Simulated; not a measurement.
**TlI: LDA, GGA and meta-GGA on one cell**

How much do pressure and electronic structure of TlI hang on the functional? The cell is held and solved under LDA, PBEsol, r²SCAN. Some runs scale the volume too.

Method: DFT, scalar-relativistic, functionals as named in each step.

### Step 1. The system as given

Symmetry: Pm-3m, No. 221, cubic system. The conventional cell has a = 4.198 Å, b = 4.198 Å, c = 4.198 Å, α = 90.00°, β = 90.00°, γ = 90.00°. Tl (site symmetry m-3m) has 8 I at 3.64 Å in its first shell of neighbours. I (site symmetry m-3m) has 8 Tl at 3.64 Å in its first shell of neighbours.

As a file:

```
Tl I
1.0
     4.19800    0.00000    0.00000
     0.00000    4.19800    0.00000
     0.00000    0.00000    4.19800
Tl I
1 1
Direct
  0.00000 0.00000 0.00000
  0.50000 0.50000 0.50000
```

Atoms are numbered in the order of the input: Tl1, I2.

### Step 2. LDA, LAPW

File input.yaml:

```yaml
crystal:
  lattice:
    - [4.198, 0.0, 0.0]
    - [0.0, 4.198, 0.0]
    - [0.0, 0.0, 4.198]
  atoms:
    - { symbol: Tl, position: [0.0, 0.0, 0.0] }
    - { symbol: I, position: [0.5, 0.5, 0.5] }
kpoints:
  mp_grid: { grid: [6, 6, 6] }
  band_path:
    path:
      - [0.0, 0.0, 0.0]
      - [0.0, 0.5, 0.0]
      - [0.5, 0.5, 0.0]
      - [0.0, 0.0, 0.0]
      - [0.5, 0.5, 0.5]
      - [0.0, 0.5, 0.0]
      - [0.5, 0.5, 0.5]
      - [0.5, 0.5, 0.0]
    npoints: 5
scf:
  occupations: { method: fermi_dirac, width: 0.03 }
hamiltonian:
  xc: lda
  pseudopotentials: { kind: all_electron, lapw: { basis_error: 0.0005 } }
output:
  forces: true
  stress: true
  eigenvalues: true
```

Launch:

```sh
$ dft run input.yaml --threads 1 --pin off --max-ram 2048MiB --backend cpu --events-out ev --progress --plain --runs-dir out
```

What it wrote (excerpt; [...] marks lines left out):

```text
LAPW: plane waves up to 6.045 Å⁻¹, error target 5.0e-4 eV per atom; small_component_spin mean_spin; I in spheres of 1.745 Å, 25 of its electrons in bands, Dirac shells []; Tl in spheres of 1.891 Å, 35 of its electrons in bands, Dirac shells []
[...]
Pseudopotentials: kind: all_electron
Pseudopotential: Tl, LAPW, valence charge 35, Koelling and Harmon's equation, gaussian nucleus
Pseudopotential: I, LAPW, valence charge 25, Koelling and Harmon's equation, gaussian nucleus
Functional definition: SPW92
[...]
Crystal: 2 atoms, lattice volume = 73.982 Å³
Basis set: ecut = 139.2165477388513 eV, 257 PW (Γ), exchange–correlation at level 2
Bands: 36, of which v1, the nominal top of the filled ones, is band 30 counted from 1 (29 counted from 0)
Symmetry: 48 space group operations
Space group: Pm-3m (ITA 221), of the structure as read, at distance tolerance 4.2e-5 Å
k-points: 20 of 216
[...]
SCF iter   1: F=—  HF=-743965.050725 eV  |F-HF|=—  |Δ(HF+E_count)|=         —  Δρ=1.07e-2  dr2=2.86e-1  ethr=4.77e-4  ⟨swp⟩=2.7  Hψ=4409  notcnv=0
[...]
SCF iter   9: F=-743964.906983 eV  HF=-743964.906983 eV  |F-HF|=1.63e-9  |Δ(HF+E_count)|=   1.63e-8  Δρ=2.22e-6  dr2=5.28e-9  ethr=1.46e-10  ⟨swp⟩=2.0  Hψ=2140  notcnv=0
[...]
NSCF: frozen V_eff on 36 k-points
SCF converged after 9 iterations
Free energy (F): -743964.906983 eV
[...]
E sigma→0 (E₀):  -743964.906983 eV
Fermi energy:    9.551567 eV
[...]
--- Forces (eV/Å), atoms counted from 1 ---
  atom   1  Tl     0.00000000    -0.00000000    -0.00000000
  atom   2  I     -0.00000000     0.00000000    -0.00000000
[...]
--- Stress (GPa, compression-positive) ---
       -2.130436       0.000000       0.000000
        0.000000      -2.130436       0.000000
        0.000000       0.000000      -2.130436
  P = ⅓ Tr σ = -2.1304 GPa (-21.304 kbar)
--- Band table (eV; the first three rows and the last of 20) ---
[...]
```

Wall time 9.4 s (1 thread of Intel Xeon Platinum 8488C (Sapphire Rapids), shared host); peak memory 0.33 GiB.

In short: pressure -2.13 GPa; gap 1.47 eV.

### Step 3. LDA, PAW

input.yaml, as its differences from that of step 2:

```diff
@@ -25,3 +25,3 @@
   xc: lda
-  pseudopotentials: { kind: all_electron, lapw: { basis_error: 0.0005 } }
+  pseudopotentials: { kind: paw }
 output:
@@ -30 +30,6 @@
   eigenvalues: true
+  efg: { contact_densities: true }
+  write_density: true
+  write_potential: true
+  elf: true
+  volumetric_format: npy
```

Launch:

```sh
$ dft run input.yaml --threads 1 --pin off --max-ram 2048MiB --backend cpu --events-out ev --progress --plain --runs-dir out
```

What it wrote (excerpt; [...] marks lines left out):

```text
I, Tl: output.efg is read without spin–orbit coupling, which moves field gradients at and beside such atoms by some per cent and up to a factor of two; PAW files take it under magnetization.noncollinear and magnetization.spin_orbit
[...]
Pseudopotentials: kind: paw
Pseudopotential: Tl, paw, valence charge 13, recommended cutoff 420 eV (normal)
Pseudopotential: I, paw, valence charge 17, recommended cutoff 420 eV (normal)
[... 1 set-up line as earlier in the session ...]
[...]
Crystal: 2 atoms, lattice volume = 73.982 Å³
Basis set: ecut = 420 eV, 1419 PW (Γ)
Bands: 19, of which v1, the nominal top of the filled ones, is band 15 counted from 1 (14 counted from 0)
[... 2 set-up lines as earlier in the session ...]
k-points: 20 of 216
[...]
  atom   1  Tl     0.00000000     0.00000000     0.00000000
  atom   2  I      0.00000000    -0.00000000    -0.00000000
[...]
--- Stress (GPa, compression-positive) ---
       -2.136354       0.000000       0.000000
        0.000000      -2.136354       0.000000
        0.000000       0.000000      -2.136354
  P = ⅓ Tr σ = -2.1364 GPa (-21.364 kbar)
--- PAW observables at the nuclei: V_zz in 10²¹ V/m², potentials from the cell's mean, atoms counted from 1 ---
  atom   1  Tl V_zz =    +0.000000   η = 0.0000   by run symmetry: forbidden
            electrostatic potential = -17130.274749 V   contact ρ = 15225560.628410 e/Å³
  atom   2  I  V_zz =    +0.000000   η = 0.0000   by run symmetry: forbidden
            electrostatic potential = -8889.386588 V   contact ρ = 1597662.275446 e/Å³
--- Band table (eV; the first three rows and the last of 20) ---
  k-point 0: bands = ["-37.7486", "-37.7486", "-37.7486", "-37.7482", "-37.7482", "-5.9561", "-4.3382", "-4.3382", "-4.2303", "-4.2303", "-4.2303", "1.2762", "4.9060", "4.9060", "4.9060", "11.5995", "11.5995", "12.2415", "12.2415"]
[...]
```

Run time: 5.3 s. Hardware: 1 thread of Intel Xeon Platinum 8488C (Sapphire Rapids), shared host; peak memory 0.45 GiB.

Result: pressure -2.14 GPa; gap 1.47 eV.

### Step 4. LDA, LAPW, volume × 1.04

File input.yaml:

```yaml
crystal:
  lattice:
    - [4.2532431772, 0.0, 0.0]
    - [0.0, 4.2532431772, 0.0]
    - [0.0, 0.0, 4.2532431772]
  atoms:
    - { symbol: Tl, position: [0.0, 0.0, 0.0] }
    - { symbol: I, position: [0.5, 0.5, 0.5] }
kpoints:
  mp_grid: { grid: [6, 6, 6] }
scf:
  occupations: { method: fermi_dirac, width: 0.03 }
hamiltonian:
  xc: lda
  pseudopotentials: { kind: all_electron, lapw: { basis_error: 0.0005 } }
output:
  forces: true
  stress: true
  eigenvalues: true
```

Launch:

```sh
$ dft run input.yaml --threads 1 --pin off --max-ram 2048MiB --backend cpu --events-out ev --progress --plain --runs-dir out
```

What it wrote (excerpt; [...] marks lines left out):

```text
LAPW: plane waves up to 5.937 Å⁻¹, error target 5.0e-4 eV per atom; small_component_spin mean_spin; I in spheres of 1.766 Å, 25 of its electrons in bands, Dirac shells []; Tl in spheres of 1.917 Å, 35 of its electrons in bands, Dirac shells []
[...]
[... 4 set-up lines as earlier in the session ...]
[...]
Crystal: 2 atoms, lattice volume = 76.941 Å³
Basis set: ecut = 134.3020433180105 eV, 257 PW (Γ), exchange–correlation at level 2
Bands: 36, of which v1, the nominal top of the filled ones, is band 30 counted from 1 (29 counted from 0)
[... 1 set-up line as earlier in the session ...]
Space group: Pm-3m (ITA 221), of the structure as read, at distance tolerance 4.3e-5 Å
k-points: 20 of 216
[...]
SCF iter   1: F=—  HF=-743965.024495 eV  |F-HF|=—  |Δ(HF+E_count)|=         —  Δρ=1.09e-2  dr2=3.19e-1  ethr=5.32e-4  ⟨swp⟩=2.6  Hψ=4403  notcnv=0
[...]
SCF iter   9: F=-743964.862070 eV  HF=-743964.862070 eV  |F-HF|=2.21e-9  |Δ(HF+E_count)|=   1.80e-8  Δρ=2.28e-6  dr2=6.00e-9  ethr=1.62e-10  ⟨swp⟩=2.0  Hψ=2140  notcnv=0
[...]
SCF converged after 9 iterations
Free energy (F): -743964.862070 eV
[...]
E sigma→0 (E₀):  -743964.862070 eV
Fermi energy:    8.992791 eV
[...]
--- Forces (eV/Å), atoms counted from 1 ---
  atom   1  Tl    -0.00000000    -0.00000000     0.00000000
  atom   2  I     -0.00000000     0.00000000    -0.00000000
[...]
--- Stress (GPa, compression-positive) ---
       -2.702993      -0.000000       0.000000
       -0.000000      -2.702993       0.000000
        0.000000       0.000000      -2.702993
  P = ⅓ Tr σ = -2.7030 GPa (-27.030 kbar)
--- Band table (eV; the first three rows and the last of 20) ---
[...]
```

It took 6.8 s on 1 thread of Intel Xeon Platinum 8488C (Sapphire Rapids), shared host; peak memory 0.33 GiB.

In short: pressure -2.70 GPa; gap on the k mesh 1.59 eV.

### Step 5. LDA, PAW, volume × 1.04

input.yaml, as its differences from that of step 4:

```diff
@@ -14,3 +14,3 @@
   xc: lda
-  pseudopotentials: { kind: all_electron, lapw: { basis_error: 0.0005 } }
+  pseudopotentials: { kind: paw }
 output:
@@ -19 +19,2 @@
   eigenvalues: true
+  efg: { contact_densities: true }
```

Launch:

```sh
$ dft run input.yaml --threads 1 --pin off --max-ram 2048MiB --backend cpu --events-out ev --progress --plain --runs-dir out
```

What it wrote (excerpt; [...] marks lines left out):

```text
I, Tl: output.efg is read without spin–orbit coupling, which moves field gradients at and beside such atoms by some per cent and up to a factor of two; PAW files take it under magnetization.noncollinear and magnetization.spin_orbit
[...]
[... 4 set-up lines as earlier in the session ...]
[...]
Crystal: 2 atoms, lattice volume = 76.941 Å³
Basis set: ecut = 420 eV, 1503 PW (Γ)
Bands: 19, of which v1, the nominal top of the filled ones, is band 15 counted from 1 (14 counted from 0)
[... 2 set-up lines as earlier in the session ...]
k-points: 20 of 216
[...]
  atom   1  Tl     0.00000000    -0.00000000    -0.00000000
  atom   2  I     -0.00000000     0.00000000    -0.00000000
[...]
--- Stress (GPa, compression-positive) ---
       -2.708160       0.000000       0.000000
       -0.000000      -2.708160       0.000000
        0.000000       0.000000      -2.708160
  P = ⅓ Tr σ = -2.7082 GPa (-27.082 kbar)
--- PAW observables at the nuclei: V_zz in 10²¹ V/m², potentials from the cell's mean, atoms counted from 1 ---
  atom   1  Tl V_zz =    +0.000000   η = 0.0000   by run symmetry: forbidden
            electrostatic potential = -17129.663220 V   contact ρ = 15225560.184506 e/Å³
  atom   2  I  V_zz =    +0.000000   η = 0.0000   by run symmetry: forbidden
            electrostatic potential = -8888.862304 V   contact ρ = 1597661.646115 e/Å³
--- Band table (eV; the first three rows and the last of 20) ---
  k-point 0: bands = ["-38.1520", "-38.1520", "-38.1520", "-38.1516", "-38.1516", "-6.2774", "-4.8177", "-4.8177", "-4.7222", "-4.7222", "-4.7222", "0.7879", "4.5062", "4.5062", "4.5062", "11.1679", "11.1679", "11.5767", "11.5767"]
[...]
```

Run time: 4.6 s. Hardware: 1 thread of Intel Xeon Platinum 8488C (Sapphire Rapids), shared host; peak memory 0.45 GiB.

Result: pressure -2.71 GPa; gap on the k mesh 1.59 eV.

### Step 6. PBEsol, LAPW

File input.yaml:

```yaml
crystal:
  lattice:
    - [4.198, 0.0, 0.0]
    - [0.0, 4.198, 0.0]
    - [0.0, 0.0, 4.198]
  atoms:
    - { symbol: Tl, position: [0.0, 0.0, 0.0] }
    - { symbol: I, position: [0.5, 0.5, 0.5] }
kpoints:
  mp_grid: { grid: [6, 6, 6] }
  band_path:
    path:
      - [0.0, 0.0, 0.0]
      - [0.0, 0.5, 0.0]
      - [0.5, 0.5, 0.0]
      - [0.0, 0.0, 0.0]
      - [0.5, 0.5, 0.5]
      - [0.0, 0.5, 0.0]
      - [0.5, 0.5, 0.5]
      - [0.5, 0.5, 0.0]
    npoints: 5
scf:
  occupations: { method: fermi_dirac, width: 0.03 }
hamiltonian:
  xc: pbesol
  pseudopotentials: { kind: all_electron, lapw: { basis_error: 0.0005 } }
output:
  forces: true
  stress: true
  eigenvalues: true
```

Launch:

```sh
$ dft run input.yaml --threads 1 --pin off --max-ram 2048MiB --backend cpu --events-out ev --progress --plain --runs-dir out
```

What it wrote (excerpt; [...] marks lines left out):

```text
LAPW: plane waves up to 6.043 Å⁻¹, error target 5.0e-4 eV per atom; small_component_spin mean_spin; I in spheres of 1.745 Å, 25 of its electrons in bands, Dirac shells []; Tl in spheres of 1.891 Å, 35 of its electrons in bands, Dirac shells []
[...]
[... 3 set-up lines as earlier in the session ...]
Functional definition: PBEsol
[...]
Crystal: 2 atoms, lattice volume = 73.982 Å³
Basis set: ecut = 139.1174457747095 eV, 257 PW (Γ), exchange–correlation at level 2
Bands: 36, of which v1, the nominal top of the filled ones, is band 30 counted from 1 (29 counted from 0)
[... 2 set-up lines as earlier in the session ...]
k-points: 20 of 216
[...]
SCF iter   1: F=—  HF=-744190.337784 eV  |F-HF|=—  |Δ(HF+E_count)|=         —  Δρ=1.07e-2  dr2=2.87e-1  ethr=4.78e-4  ⟨swp⟩=2.6  Hψ=4407  notcnv=0
[...]
the basis was enlarged: its passes take 53.9 KiB over the memory plan, 1 of 1 planned eigensolver slots
[...]
SCF iter   8: F=-744190.198973 eV  HF=-744190.198973 eV  |F-HF|=3.26e-9  |Δ(HF+E_count)|=   7.20e-7  Δρ=8.58e-6  dr2=9.58e-8  ethr=1.86e-9  ⟨swp⟩=3.0  Hψ=2187  notcnv=0
[...]
NSCF: frozen V_eff on 36 k-points
SCF converged after 8 iterations
Free energy (F): -744190.198973 eV
[...]
E sigma→0 (E₀):  -744190.198973 eV
Fermi energy:    9.767480 eV
[...]
--- Forces (eV/Å), atoms counted from 1 ---
  atom   1  Tl    -0.00000000     0.00000000     0.00000000
  atom   2  I     -0.00000000    -0.00000000    -0.00000000
[...]
--- Stress (GPa, compression-positive) ---
       -0.889229      -0.000000      -0.000000
       -0.000000      -0.889229       0.000000
       -0.000000       0.000000      -0.889229
  P = ⅓ Tr σ = -0.8892 GPa (-8.892 kbar)
--- Band table (eV; the first three rows and the last of 20) ---
[...]
```

It took 7.9 s on 1 thread of Intel Xeon Platinum 8488C (Sapphire Rapids), shared host; peak memory 0.33 GiB.

Result: pressure -0.89 GPa; gap 1.52 eV.

### Step 7. PBEsol, PAW

input.yaml, as its differences from that of step 6:

```diff
@@ -25,3 +25,3 @@
   xc: pbesol
-  pseudopotentials: { kind: all_electron, lapw: { basis_error: 0.0005 } }
+  pseudopotentials: { kind: paw }
 output:
@@ -30 +30,6 @@
   eigenvalues: true
+  efg: { contact_densities: true }
+  write_density: true
+  write_potential: true
+  elf: true
+  volumetric_format: npy
```

Launch:

```sh
$ dft run input.yaml --threads 1 --pin off --max-ram 2048MiB --backend cpu --events-out ev --progress --plain --runs-dir out
```

What it wrote (excerpt; [...] marks lines left out):

```text
I, Tl: output.efg is read without spin–orbit coupling, which moves field gradients at and beside such atoms by some per cent and up to a factor of two; PAW files take it under magnetization.noncollinear and magnetization.spin_orbit
[...]
[... 4 set-up lines as earlier in the session ...]
[...]
Crystal: 2 atoms, lattice volume = 73.982 Å³
Basis set: ecut = 420 eV, 1419 PW (Γ), exchange–correlation on 60×60×60 points (8 copies of the dense FFT grid, shifted against one another)
Bands: 19, of which v1, the nominal top of the filled ones, is band 15 counted from 1 (14 counted from 0)
[... 2 set-up lines as earlier in the session ...]
k-points: 20 of 216
[...]
  atom   1  Tl    -0.00000000     0.00000000    -0.00000000
  atom   2  I      0.00000000    -0.00000000     0.00000000
[...]
--- Stress (GPa, compression-positive) ---
       -0.893596       0.000000       0.000000
        0.000000      -0.893596       0.000000
        0.000000       0.000000      -0.893596
  P = ⅓ Tr σ = -0.8936 GPa (-8.936 kbar)
--- PAW observables at the nuclei: V_zz in 10²¹ V/m², potentials from the cell's mean, atoms counted from 1 ---
  atom   1  Tl V_zz =    -0.000000   η = 0.0000   by run symmetry: forbidden
            electrostatic potential = -17130.401525 V   contact ρ = 15264855.633607 e/Å³
  atom   2  I  V_zz =    +0.000000   η = 0.0000   by run symmetry: forbidden
            electrostatic potential = -8889.385353 V   contact ρ = 1601686.885754 e/Å³
--- Band table (eV; the first three rows and the last of 20) ---
  k-point 0: bands = ["-37.5956", "-37.5956", "-37.5956", "-37.5953", "-37.5953", "-5.7283", "-4.1619", "-4.1619", "-4.0532", "-4.0532", "-4.0532", "1.5759", "5.0834", "5.0834", "5.0834", "11.7624", "11.7624", "12.5279", "12.5279"]
[...]
```

Run time: 4.6 s. Hardware: 1 thread of Intel Xeon Platinum 8488C (Sapphire Rapids), shared host; peak memory 0.46 GiB.

This run gives: pressure -0.89 GPa; gap 1.52 eV.

### Step 8. PBEsol, LAPW, volume × 1.04

File input.yaml:

```yaml
crystal:
  lattice:
    - [4.2532431772, 0.0, 0.0]
    - [0.0, 4.2532431772, 0.0]
    - [0.0, 0.0, 4.2532431772]
  atoms:
    - { symbol: Tl, position: [0.0, 0.0, 0.0] }
    - { symbol: I, position: [0.5, 0.5, 0.5] }
kpoints:
  mp_grid: { grid: [6, 6, 6] }
scf:
  occupations: { method: fermi_dirac, width: 0.03 }
hamiltonian:
  xc: pbesol
  pseudopotentials: { kind: all_electron, lapw: { basis_error: 0.0005 } }
output:
  forces: true
  stress: true
  eigenvalues: true
```

Launch:

```sh
$ dft run input.yaml --threads 1 --pin off --max-ram 2048MiB --backend cpu --events-out ev --progress --plain --runs-dir out
```

What it wrote (excerpt; [...] marks lines left out):

```text
LAPW: plane waves up to 5.935 Å⁻¹, error target 5.0e-4 eV per atom; small_component_spin mean_spin; I in spheres of 1.766 Å, 25 of its electrons in bands, Dirac shells []; Tl in spheres of 1.918 Å, 35 of its electrons in bands, Dirac shells []
[...]
[... 4 set-up lines as earlier in the session ...]
[...]
Crystal: 2 atoms, lattice volume = 76.941 Å³
Basis set: ecut = 134.18597611256908 eV, 257 PW (Γ), exchange–correlation at level 2
Bands: 36, of which v1, the nominal top of the filled ones, is band 30 counted from 1 (29 counted from 0)
[... 2 set-up lines as earlier in the session ...]
k-points: 20 of 216
[...]
SCF iter   1: F=—  HF=-744190.333706 eV  |F-HF|=—  |Δ(HF+E_count)|=         —  Δρ=1.09e-2  dr2=3.21e-1  ethr=5.34e-4  ⟨swp⟩=2.6  Hψ=4400  notcnv=0
[...]
the basis was enlarged: its passes take 53.6 KiB over the memory plan, 1 of 1 planned eigensolver slots
[...]
SCF iter   9: F=-744190.176366 eV  HF=-744190.176366 eV  |F-HF|=3.73e-9  |Δ(HF+E_count)|=   3.07e-8  Δρ=2.22e-6  dr2=6.61e-9  ethr=1.78e-10  ⟨swp⟩=3.0  Hψ=2197  notcnv=0
[...]
SCF converged after 9 iterations
Free energy (F): -744190.176366 eV
[...]
E sigma→0 (E₀):  -744190.176366 eV
Fermi energy:    9.211187 eV
[...]
--- Forces (eV/Å), atoms counted from 1 ---
  atom   1  Tl    -0.00000000     0.00000000    -0.00000000
  atom   2  I     -0.00000000    -0.00000000     0.00000000
[...]
--- Stress (GPa, compression-positive) ---
       -1.527072       0.000000       0.000000
        0.000000      -1.527072       0.000000
        0.000000       0.000000      -1.527072
  P = ⅓ Tr σ = -1.5271 GPa (-15.271 kbar)
--- Band table (eV; the first three rows and the last of 20) ---
[...]
```

It took 5.5 s on 1 thread of Intel Xeon Platinum 8488C (Sapphire Rapids), shared host; peak memory 0.34 GiB.

Read from it: pressure -1.53 GPa; gap on the k mesh 1.65 eV.

### Step 9. PBEsol, PAW, volume × 1.04

input.yaml, as its differences from that of step 8:

```diff
@@ -14,3 +14,3 @@
   xc: pbesol
-  pseudopotentials: { kind: all_electron, lapw: { basis_error: 0.0005 } }
+  pseudopotentials: { kind: paw }
 output:
@@ -19 +19,6 @@
   eigenvalues: true
+  efg: { contact_densities: true }
+  write_density: true
+  write_potential: true
+  elf: true
+  volumetric_format: npy
```

Launch:

```sh
$ dft run input.yaml --threads 1 --pin off --max-ram 2048MiB --backend cpu --events-out ev --progress --plain --runs-dir out
```

What it wrote (excerpt; [...] marks lines left out):

```text
I, Tl: output.efg is read without spin–orbit coupling, which moves field gradients at and beside such atoms by some per cent and up to a factor of two; PAW files take it under magnetization.noncollinear and magnetization.spin_orbit
[...]
[... 4 set-up lines as earlier in the session ...]
[...]
Crystal: 2 atoms, lattice volume = 76.941 Å³
Basis set: ecut = 420 eV, 1503 PW (Γ), exchange–correlation on 60×60×60 points (8 copies of the dense FFT grid, shifted against one another)
Bands: 19, of which v1, the nominal top of the filled ones, is band 15 counted from 1 (14 counted from 0)
[... 2 set-up lines as earlier in the session ...]
k-points: 20 of 216
[...]
  atom   1  Tl    -0.00000000     0.00000000    -0.00000000
  atom   2  I      0.00000000    -0.00000000    -0.00000000
[...]
--- Stress (GPa, compression-positive) ---
       -1.530728       0.000000       0.000000
        0.000000      -1.530728       0.000000
        0.000000       0.000000      -1.530728
  P = ⅓ Tr σ = -1.5307 GPa (-15.307 kbar)
--- PAW observables at the nuclei: V_zz in 10²¹ V/m², potentials from the cell's mean, atoms counted from 1 ---
  atom   1  Tl V_zz =    -0.000000   η = 0.0000   by run symmetry: forbidden
            electrostatic potential = -17129.791247 V   contact ρ = 15264856.570466 e/Å³
  atom   2  I  V_zz =    +0.000000   η = 0.0000   by run symmetry: forbidden
            electrostatic potential = -8888.864819 V   contact ρ = 1601686.118956 e/Å³
--- Band table (eV; the first three rows and the last of 20) ---
  k-point 0: bands = ["-37.9944", "-37.9944", "-37.9944", "-37.9941", "-37.9941", "-6.0464", "-4.6420", "-4.6420", "-4.5457", "-4.5457", "-4.5457", "1.0885", "4.6853", "4.6853", "4.6853", "11.3382", "11.3382", "11.8657", "11.8657"]
[...]
```

Run time: 3.9 s. Hardware: 1 thread of Intel Xeon Platinum 8488C (Sapphire Rapids), shared host; peak memory 0.46 GiB.

Read from it: pressure -1.53 GPa; gap on the k mesh 1.65 eV.

[end of part 1 of 2]
